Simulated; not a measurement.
# Cl3HO2W: single points with varied inputs

How do the results and run time of Cl3HO2W respond when the settings are drawn wide?

Computed with an electronic-structure code, Gaussian basis. Level: the settings change from run to run.

## Step 1: The relaxed structure

An earlier PBE0-D4 in a triple-zeta def2 set relaxation fixed the geometry. W takes a core potential in def2 sets; no spin-orbit term is included.

SMILES `[O]=[W]([OH])([Cl])([Cl])[Cl]`, 7 atoms, charge 0, spin multiplicity 1.

Atoms are counted from 1 here; the program's logs count them from 0.

Bond lengths: O1–W2 1.671 Å, W2–O3 1.866 Å, W2–Cl4 2.303 Å, W2–Cl5 2.297 Å, W2–Cl6 2.303 Å, O3–H7 0.961 Å. Angles: O1–W2–O3 100.6°, O1–W2–Cl4 108.1°, O1–W2–Cl5 101.4°, O1–W2–Cl6 108.2°, O3–W2–Cl4 87.3°, O3–W2–Cl5 158.0°, O3–W2–Cl6 87.2°, Cl4–W2–Cl5 85.9°, Cl4–W2–Cl6 143.7°, Cl5–W2–Cl6 85.9°, W2–O3–H7 130.1°.

## Step 2: PBE-QIDH/def2-mTZVPP

in.yaml

```yaml
crystal:
  periodic: [false, false, false]
  atoms:
    - {symbol: O, position_ang: [-1.884101, -0.145167, 0.385289]}
    - {symbol: W, position_ang: [-0.313098, 0.104904, -0.127214]}
    - {symbol: O, position_ang: [0.623357, -0.906254, 1.131455]}
    - {symbol: Cl, position_ang: [0.206845, -1.527338, -1.665785]}
    - {symbol: Cl, position_ang: [-0.640389, 1.478856, -1.938243]}
    - {symbol: Cl, position_ang: [0.500169, 1.978133, 0.937745]}
    - {symbol: H, position_ang: [1.568417, -1.051035, 1.231055]}
basis:
  gaussian: {orbitals: def2-mTZVPP}
hamiltonian: {xc: {name: PBE-QIDH}}
output: {forces: true}
```

The run is started by

```
$ dft run in.yaml --threads 4 --pin off --events-out ev --progress --plain --max-ram 11315MiB
```

Standard output (excerpt; [...] marks lines left out):

```text
Functional definition: PBE-QIDH
  name "PBE-QIDH"
  cite "Brémond, Sancho-García, Pérez-Jiménez & Adamo, J. Chem. Phys. 141, 031101 (2014) doi:10.1063/1.4890314"
  cite "Perdew, Burke & Ernzerhof, Phys. Rev. Lett. 77, 3865 (1996) doi:10.1103/PhysRevLett.77.3865"
[...]
1613 factors; integrals over basis functions are off by at most 1.2e-3 eV
[...]
mean field -43468.76049114 eV, -1597.4474838651 hartree, gradient 7.4e-6 eV, S^2 0.000000; 0 other end points of the search recorded, 0 dependent functions left out
17 core orbitals not correlated: weight in the atoms' cores, before any rotation towards them, 1.000 or more for the frozen orbitals, at most 0.000 for the correlated occupied ones
reference -43468.76050311 eV, -1597.4474843051 hartree; 24, 24 occupied and 129, 129 virtual orbitals, 1613 factors
second order -40.58740946 eV of doubles, -0.00000000 eV of singles
[...]
Total energy: -43482.28963959 eV, -1597.9446709006 hartree
Atom 0 at    -1.884101    -0.145167     0.385289 Å, force    -0.848753    -0.169845     0.323357 eV/Å
Atom 1 at    -0.313098     0.104904    -0.127214 Å, force     0.841184     0.088759    -0.213454 eV/Å
Atom 2 at     0.623357    -0.906254     1.131455 Å, force     0.051840    -0.200599     0.265365 eV/Å
Atom 3 at     0.206845    -1.527338    -1.665785 Å, force     0.039622    -0.281844    -0.218799 eV/Å
Atom 4 at    -0.640389     1.478856    -1.938243 Å, force    -0.110261     0.232185    -0.299712 eV/Å
Atom 5 at     0.500169     1.978133     0.937745 Å, force     0.086992     0.283802     0.201325 eV/Å
Atom 6 at     1.568417    -1.051035     1.231055 Å, force    -0.060623     0.047542    -0.058082 eV/Å
Dipole moment:     0.432099    -0.220452     0.248498 e Å
```

Wall time 15 s (4 threads of Arm Neoverse V1, shared host); peak memory 0.64 GiB.

Largest force 0.924 eV/Å, dipole 2.62 D.

## Step 3: wB97X-V/def2-SVPD

Set apart from the defaults: charge +1, multiplicity 2.

Changes to in.yaml since step 2:

```diff
@@ -11,4 +11,6 @@
 basis:
-  gaussian: {orbitals: def2-mTZVPP}
-hamiltonian: {xc: {name: PBE-QIDH}}
+  gaussian: {orbitals: def2-SVPD}
+total_charge: 1
+magnetization: {spin_polarized: true, initial_magnetization: 1}
+hamiltonian: {xc: {name: wB97X-V}}
 output: {forces: true}
```

The command is unchanged.

Standard output (excerpt; [...] marks lines left out):

```text
Functional definition: wB97X-V
  name "wB97X-V"
  cite "Mardirossian & Head-Gordon, Phys. Chem. Chem. Phys. 16, 9904 (2014) doi:10.1039/C3CP54374A"
  cite "Becke, J. Chem. Phys. 107, 8554 (1997) doi:10.1063/1.475007"
  cite "Vydrov & Van Voorhis, J. Chem. Phys. 133, 244103 (2010) doi:10.1063/1.3521275"
[...]
      + integral(e_c_pw_opposite_spin*poly(b97_u_opposite, cos0, cos1)) + vv10(b, c)
1576 factors; integrals over basis functions are off by at most 1.1e-3 eV
492 factors; integrals over basis functions are off by at most 2.4e-5 eV
[...]
mean field -43476.53001800 eV, -1597.7330087109 hartree, gradient 9.8e-7 eV, S^2 0.771475; 6 other end points of the search recorded, 0 dependent functions left out
[...]
reference -43476.53001492 eV, -1597.7330085977 hartree; 41, 40 occupied and 129, 130 virtual orbitals, 1576 factors
Total energy: -43476.53001492 eV, -1597.7330085977 hartree
Atom 0 at    -1.884101    -0.145167     0.385289 Å, force     1.006954     0.281974    -0.491702 eV/Å
Atom 1 at    -0.313098     0.104904    -0.127214 Å, force    -0.213282    -2.487521     3.300627 eV/Å
Atom 2 at     0.623357    -0.906254     1.131455 Å, force    -0.868192     0.638278    -0.750869 eV/Å
Atom 3 at     0.206845    -1.527338    -1.665785 Å, force    -0.298685     0.595121    -0.554589 eV/Å
Atom 4 at    -0.640389     1.478856    -1.938243 Å, force     0.168502     0.761514    -1.013503 eV/Å
Atom 5 at     0.500169     1.978133     0.937745 Å, force    -0.311106     0.416712    -0.707880 eV/Å
Atom 6 at     1.568417    -1.051035     1.231055 Å, force     0.515809    -0.206077     0.217916 eV/Å
Dipole moment:     0.540220     0.143974    -0.241496 e Å
```

Wall time 81 s (4 threads of Arm Neoverse V1, shared host); peak memory 1.2 GiB.

Largest force 4.139 eV/Å, ⟨S²⟩ 0.771.

## Step 4: r2SCAN0/def2-TZVP

Set apart from the defaults: D4 dispersion.

Changes to in.yaml since step 3:

```diff
@@ -11,6 +11,4 @@
 basis:
-  gaussian: {orbitals: def2-SVPD}
-total_charge: 1
-magnetization: {spin_polarized: true, initial_magnetization: 1}
-hamiltonian: {xc: {name: wB97X-V}}
+  gaussian: {orbitals: def2-TZVP}
+hamiltonian: {xc: {name: r2SCAN0}, dispersion: d4}
 output: {forces: true}
```

Same command.

Standard output (excerpt; [...] marks lines left out):

```text
Functional definition: r2SCAN0
  name "r2SCAN0"
  cite "Bursch, Neugebauer, Ehlert & Grimme, J. Chem. Phys. 156, 134105 (2022) doi:10.1063/5.0086040"
  cite "Furness, Kaplan, Ning, Perdew & Sun, J. Phys. Chem. Lett. 11, 8208 (2020) doi:10.1021/acs.jpclett.0c02405"
  cite "Furness, Kaplan, Ning, Perdew & Sun, J. Phys. Chem. Lett. 11, 9248 (2020) doi:10.1021/acs.jpclett.0c03077"
  parent r2scan
[...]
1550 factors; their error is unknown
[...]
mean field -43507.62037758 eV, -1598.8755583518 hartree, gradient 3.4e-5 eV, S^2 0.000000; 0 other end points of the search recorded, 0 dependent functions left out
[...]
reference -43507.62038627 eV, -1598.8755586713 hartree; 41, 41 occupied and 178, 178 virtual orbitals, 1550 factors
Total energy: -43507.70529421 eV, -1598.8786789803 hartree
Atom 0 at    -1.884101    -0.145167     0.385289 Å, force     0.395491     0.061982    -0.127500 eV/Å
Atom 1 at    -0.313098     0.104904    -0.127214 Å, force    -0.280501    -0.126285     0.201687 eV/Å
Atom 2 at     0.623357    -0.906254     1.131455 Å, force     0.124621     0.084682    -0.125896 eV/Å
Atom 3 at     0.206845    -1.527338    -1.665785 Å, force    -0.010242     0.046835     0.056033 eV/Å
Atom 4 at    -0.640389     1.478856    -1.938243 Å, force     0.010310    -0.033224     0.043351 eV/Å
Atom 5 at     0.500169     1.978133     0.937745 Å, force    -0.019822    -0.065322    -0.027381 eV/Å
Atom 6 at     1.568417    -1.051035     1.231055 Å, force    -0.219857     0.031333    -0.020295 eV/Å
Dipole moment:     0.522412    -0.181657     0.186370 e Å
```

It took 10 s on 4 threads of Arm Neoverse V1, shared host; peak memory 0.8 GiB.

Largest force 0.420 eV/Å, dipole 2.80 D.

## Step 5: MP2/def2-TZVP

Set apart from the defaults: charge -1, multiplicity 2, atoms shaken by 0.15 Å, relativity set to none, correlated electrons set to all.

in.yaml

```yaml
crystal:
  periodic: [false, false, false]
  atoms:
    - {symbol: O, position_ang: [-1.781472, -0.348321, 0.276551]}
    - {symbol: W, position_ang: [-0.506172, 0.290444, 0.065648]}
    - {symbol: O, position_ang: [0.587829, -0.543578, 0.994649]}
    - {symbol: Cl, position_ang: [0.198861, -1.590459, -1.833852]}
    - {symbol: Cl, position_ang: [-0.552190, 1.420413, -2.020467]}
    - {symbol: Cl, position_ang: [0.469551, 1.874901, 0.981417]}
    - {symbol: H, position_ang: [1.516079, -1.124495, 1.172310]}
basis:
  gaussian: {orbitals: def2-TZVP}
total_charge: -1
magnetization: {spin_polarized: true, initial_magnetization: 1}
hamiltonian: {xc: {name: HF}, pseudopotentials: {relativity: none}}
correlation: {method: mp2, electrons: all}
output: {forces: true}
```

The command is unchanged.

Standard output (excerpt; [...] marks lines left out):

```text
Functional definition: HF
  name "HF"
  cite "Fock, Z. Phys. 61, 126 (1930) doi:10.1007/BF01340294"
  parent pbe
[...]
1463 factors; integrals over basis functions are off by at most 9.2e-4 eV
[...]
mean field -43411.22293147 eV, -1595.3330175478 hartree, gradient 4.3e-6 eV, S^2 0.759382; 8 other end points of the search recorded, 0 dependent functions left out
reference -43411.22293147 eV, -1595.3330175478 hartree; 42, 41 occupied and 177, 178 virtual orbitals, 1463 factors
second order -48.53795773 eV of doubles, -0.00000000 eV of singles
[...]
Total energy: -43459.76088920 eV, -1597.1167545942 hartree
Atom 0 at    -1.781472    -0.348321     0.276551 Å, force   -28.075255   -12.178511     6.135216 eV/Å
Atom 1 at    -0.506172     0.290444     0.065648 Å, force    17.634716    10.627881   -19.339140 eV/Å
Atom 2 at     0.587829    -0.543578     0.994649 Å, force    12.947564   -10.493700     8.772693 eV/Å
Atom 3 at     0.198861    -1.590459    -1.833852 Å, force    -0.182758     0.520445     1.248409 eV/Å
Atom 4 at    -0.552190     1.420413    -2.020467 Å, force    -0.433731     0.961454    -0.170625 eV/Å
Atom 5 at     0.469551     1.874901     0.981417 Å, force     2.549519     8.048625     4.455104 eV/Å
Atom 6 at     1.516079    -1.124495     1.172310 Å, force    -4.440056     2.513806    -1.101658 eV/Å
Dipole moment:     0.029840     0.045250     1.225975 e Å
```

Run time: 59 s. Hardware: 4 threads of Arm Neoverse V1, shared host; peak memory 1.1 GiB.

Largest force 31.212 eV/Å, ⟨S²⟩ 0.759.

## Step 6: wB97/def2-mTZVP

Options: atoms shaken by 0.08 Å, finite nuclei, a point charge of 2.00 e beside it.

in.yaml

```yaml
crystal:
  periodic: [false, false, false]
  atoms:
    - {symbol: O, position_ang: [-1.782900, -0.175346, 0.256904]}
    - {symbol: W, position_ang: [-0.167460, 0.003541, -0.216126]}
    - {symbol: O, position_ang: [0.589883, -1.055383, 1.132432]}
    - {symbol: Cl, position_ang: [-0.014872, -1.563554, -1.684165]}
    - {symbol: Cl, position_ang: [-0.544052, 1.588196, -2.105112]}
    - {symbol: Cl, position_ang: [0.517783, 1.998307, 0.920701]}
    - {symbol: H, position_ang: [1.750675, -1.102294, 1.204285]}
basis:
  gaussian: {orbitals: def2-mTZVP, nuclear_model: gaussian, point_charges: [{charge: 2.00, position_ang: [5.984, -0.117, 0.905]}]}
hamiltonian: {xc: {name: wB97}}
output: {forces: true}
```

Same command.

Standard output (excerpt; [...] marks lines left out):

```text
Functional definition: wB97
  name "wB97"
  cite "Chai & Head-Gordon, J. Chem. Phys. 128, 084106 (2008) doi:10.1063/1.2834918"
  cite "Becke, J. Chem. Phys. 107, 8554 (1997) doi:10.1063/1.475007"
[...]
  # The coefficients of nought are those of the uniform gas.
[...]
      + integral(e_c_pw_opposite_spin*poly(b97_u_opposite, 1, cos1, cos2, cos3, cos4))
1377 factors; their error is unknown
492 factors; integrals over basis functions are off by at most 1.3e-5 eV
[...]
mean field -43508.79357090 eV, -1598.9186724112 hartree, gradient 6.3e-5 eV, S^2 0.000000; 0 other end points of the search recorded, 0 dependent functions left out
[...]
reference -43508.79355983 eV, -1598.9186720043 hartree; 41, 41 occupied and 112, 112 virtual orbitals, 1377 factors
Total energy: -43508.79355983 eV, -1598.9186720043 hartree
Atom 0 at    -1.782900    -0.175346     0.256904 Å, force     2.660889     0.399182    -0.627857 eV/Å
Atom 1 at    -0.167460     0.003541    -0.216126 Å, force    -5.462471     3.660205     1.259119 eV/Å
Atom 2 at     0.589883    -1.055383     1.132432 Å, force     6.370300    -0.279315     0.755545 eV/Å
Atom 3 at    -0.014872    -1.563554    -1.684165 Å, force     0.757882    -2.012754    -2.167077 eV/Å
Atom 4 at    -0.544052     1.588196    -2.105112 Å, force     0.691003    -1.189810     1.343724 eV/Å
Atom 5 at     0.517783     1.998307     0.920701 Å, force     0.461864    -0.850205    -0.346568 eV/Å
Atom 6 at     1.750675    -1.102294     1.204285 Å, force    -5.654663     0.127673    -0.222738 eV/Å
Dipole moment:     0.150116    -0.665946     0.048881 e Å
```

Run time: 7.5 s. Hardware: 4 threads of Arm Neoverse V1, shared host.

Largest force 6.695 eV/Å, dipole 3.29 D.

## Step 7: MP2/def2-mTZVP

Set apart from the defaults: the search for lower states set to off.

in.yaml

```yaml
crystal:
  periodic: [false, false, false]
  atoms:
    - {symbol: O, position_ang: [-1.884101, -0.145167, 0.385289]}
    - {symbol: W, position_ang: [-0.313098, 0.104904, -0.127214]}
    - {symbol: O, position_ang: [0.623357, -0.906254, 1.131455]}
    - {symbol: Cl, position_ang: [0.206845, -1.527338, -1.665785]}
    - {symbol: Cl, position_ang: [-0.640389, 1.478856, -1.938243]}
    - {symbol: Cl, position_ang: [0.500169, 1.978133, 0.937745]}
    - {symbol: H, position_ang: [1.568417, -1.051035, 1.231055]}
basis:
  gaussian: {orbitals: def2-mTZVP}
hamiltonian: {xc: {name: HF}}
correlation: {method: mp2}
scf: {lower_state_search: off}
```

Same command.

Standard output (excerpt; [...] marks lines left out):

```text
Functional definition: HF
  name "HF"
  cite "Fock, Z. Phys. 61, 126 (1930) doi:10.1007/BF01340294"
  parent pbe
[...]
1422 factors; integrals over basis functions are off by at most 1.0e-3 eV
[...]
mean field -43413.38585160 eV, -1595.4125033966 hartree, gradient 3.3e-6 eV, S^2 0.000000; 0 other end points of the search recorded, 0 dependent functions left out
17 core orbitals not correlated: weight in the atoms' cores, before any rotation towards them, 1.000 or more for the frozen orbitals, at most 0.000 for the correlated occupied ones
reference -43413.38585160 eV, -1595.4125033966 hartree; 24, 24 occupied and 112, 112 virtual orbitals, 1422 factors
second order -33.44185530 eV of doubles, -0.00000000 eV of singles
Total energy: -43446.82770691 eV, -1596.6414689113 hartree
Checks for a lower state left out: stability, starts, cluster_reference, orbital_swaps, neighbouring_geometries, increment
```

Wall time 1.4 s (4 threads of Arm Neoverse V1, shared host).

## Step 8: HSE06/def2-TZVPP

This run has charge -1, multiplicity 2, atoms shaken by 0.03 Å, D3(BJ) dispersion, the search for lower states set to full.

in.yaml

```yaml
crystal:
  periodic: [false, false, false]
  atoms:
    - {symbol: O, position_ang: [-1.909535, -0.204128, 0.370254]}
    - {symbol: W, position_ang: [-0.265176, 0.063152, -0.170672]}
    - {symbol: O, position_ang: [0.627304, -0.895016, 1.143400]}
    - {symbol: Cl, position_ang: [0.228895, -1.533194, -1.647936]}
    - {symbol: Cl, position_ang: [-0.676390, 1.440505, -1.934151]}
    - {symbol: Cl, position_ang: [0.506165, 2.012121, 0.872149]}
    - {symbol: H, position_ang: [1.587072, -1.078268, 1.227893]}
basis:
  gaussian: {orbitals: def2-TZVPP}
total_charge: -1
magnetization: {spin_polarized: true, initial_magnetization: 1}
hamiltonian: {xc: {name: HSE06}, dispersion: d3bj}
scf: {lower_state_search: full}
output: {forces: true}
```

The command is unchanged.

Standard output (excerpt; [...] marks lines left out):

```text
Functional definition: HSE06
  name "HSE06"
  cite "Heyd, Scuseria & Ernzerhof, J. Chem. Phys. 118, 8207 (2003) doi:10.1063/1.1564060"
  cite "Krukau, Vydrov, Izmaylov & Scuseria, J. Chem. Phys. 125, 224106 (2006) doi:10.1063/1.2404663"
  cite "Heyd & Scuseria, J. Chem. Phys. 120, 7274 (2004) doi:10.1063/1.1668634"
  cite "Ernzerhof & Perdew, J. Chem. Phys. 109, 3313 (1998) doi:10.1063/1.476928"
  cite "Perdew, Burke & Ernzerhof, Phys. Rev. Lett. 77, 3865 (1996) doi:10.1103/PhysRevLett.77.3865"
  parent pbe
[...]
  # The whole range is PBE's own exchange, as in plane waves. The composition of these papers is wPBEh.
[...]
1736 factors; their error is unknown
98 factors; integrals over basis functions are off by at most 2.7e-7 eV
[...]
mean field -43498.24748322 eV, -1598.5311108374 hartree, gradient 7.0e-5 eV, S^2 0.755552; 9 other end points of the search recorded, 0 dependent functions left out
[...]
reference -43498.24752377 eV, -1598.5311123273 hartree; 42, 41 occupied and 216, 217 virtual orbitals, 1736 factors
Total energy: -43498.48290236 eV, -1598.5397623310 hartree
Atom 0 at    -1.909535    -0.204128     0.370254 Å, force     2.834108     0.351508    -0.972785 eV/Å
Atom 1 at    -0.265176     0.063152    -0.170672 Å, force    -6.090251     1.371201     1.634544 eV/Å
Atom 2 at     0.627304    -0.895016     1.143400 Å, force     3.363276    -1.728947     2.150680 eV/Å
Atom 3 at     0.228895    -1.533194    -1.647936 Å, force     0.787246    -1.720415    -1.423246 eV/Å
Atom 4 at    -0.676390     1.440505    -1.934151 Å, force    -0.062984     1.119437    -1.667358 eV/Å
Atom 5 at     0.506165     2.012121     0.872149 Å, force     0.524591     0.413267     0.430546 eV/Å
Atom 6 at     1.587072    -1.078268     1.227893 Å, force    -1.355985     0.193949    -0.152381 eV/Å
Dipole moment:     0.551147    -0.308744     0.098493 e Å
```

Wall time 67 s (4 threads of Arm Neoverse V1, shared host); peak memory 1.5 GiB.

Largest force 6.453 eV/Å, ⟨S²⟩ 0.756.

## Step 9: The runs in one table

```tsv
level	charge	multiplicity	geometry	functions	energy (eV)	time
PBE-QIDH/def2-mTZVPP	0	1	relaxed	170	-43482.290	15 s
wB97X-V/def2-SVPD	1	2	relaxed	170	-43476.530	81 s
r2SCAN0/def2-TZVP	0	1	relaxed	219	-43507.705	10 s
MP2/def2-TZVP	-1	2	shaken	219	-43459.761	59 s
wB97/def2-mTZVP	0	1	shaken, point charge	153	-43508.794	7.5 s
MP2/def2-mTZVP	0	1	relaxed	153	-43446.828	1.4 s
HSE06/def2-TZVPP	-1	2	shaken	258	-43498.483	67 s
```

## Step 10: Summary of results

| quantity | value |
| --- | --- |
| runs | 7 |
| quickest | MP2/def2-mTZVP, 1.4 s |
| slowest | wB97X-V/def2-SVPD, 81 s |
| spread of total energies, same state and geometry | 60.9 eV |
| dipole, same state and geometry | 2.62 to 2.80 D |

In words: Run time spans a factor of 58, from MP2/def2-mTZVP to wB97X-V/def2-SVPD. The jobs differ in tasks and options as well as level. Total energies at one charge and spin differ by 61 eV between levels, so only differences within one level mean anything. At the PBE0-D4/def2-TZVP geometry and in the same state, the sound runs without point charges leave forces up to 0.92 eV/Å (PBE-QIDH/def2-mTZVPP).
